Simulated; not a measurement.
TiVC2:

```
V Ti C
1.0
     1.49870    0.86528    4.91160
    -1.49870    0.86528    4.91160
     0.00000   -1.73055    4.91160
V Ti C
1 1 2
Direct
  0.00000 0.00000 0.00000
  0.50000 0.50000 0.50000
  0.74692 0.74692 0.74692
  0.25308 0.25308 0.25308
```

The cell comes from a database or a generator and needn't be the stable form of this composition.

- Program: an electronic-structure code
- Task: single point
- Functional: PBEsol
- Potentials or basis: built-in PAW
- Cutoff: 420 eV (not typed: the program's choice for these potentials)
- k mesh: 10 × 10 × 10
- Occupations: fermi-dirac, width 0.05 eV
- Spin: collinear spin, ferromagnetic start
- Starting moments: [2.0, 1.0, 0.0, 0.0] μB

On this cell: pressure -8.7 GPa; largest force 0.020 eV/Å; net moment 0.00 μB per cell; band gap on the k mesh none (metal or under the smearing width).

The same run follows on a disturbed copy (atoms moved at random, drawn with an rms of 0.05 Å):

```
V Ti C
1.0
     1.49870    0.86528    4.91160
    -1.49870    0.86528    4.91160
     0.00000   -1.73055    4.91160
V Ti C
1 1 2
Direct
  0.99661 0.99843 0.00071
  0.51009 0.47795 0.51620
  0.73967 0.72495 0.76572
  0.25979 0.25421 0.23927
```

Question: What does the disturbed cell give?

Answer: The energy (extrapolated to zero smearing) moves by +18.7 meV/atom; pressure -7.8 GPa; largest force 1.140 eV/Å; net moment 0.00 μB per cell; band gap on the k mesh none (metal or under the smearing width).

Forces on the atoms (eV/Å):
```
V    0.124 -0.053  0.071
Ti  -0.330  0.373 -1.026
C   -0.023  0.542  0.673
C    0.229 -0.862  0.281
```

Stress tensor (GPa, compression positive):
```
-8.43  0.14  0.29
 0.14 -7.56 -0.46
 0.29 -0.46 -7.37
```

Caveats: the PAW data sets come from PBE, with cores solved anew for the run's functional, which leaves a small shift of forces and pressure; the starting moments weren't kept.

Run times: of two timed runs behind this (PBEsol single point; inputs of 4 atoms), the shorter needed 11 s of wall time and the longer 73 s, on one thread of Intel Xeon at 2.3 GHz. Launch command: `dft run input.yaml --threads 1 --pin off --max-ram 3584MiB --backend cpu --events-out ev --progress --plain --runs-dir out`. The hosts were shared, so the times are rough. The program was a development build.
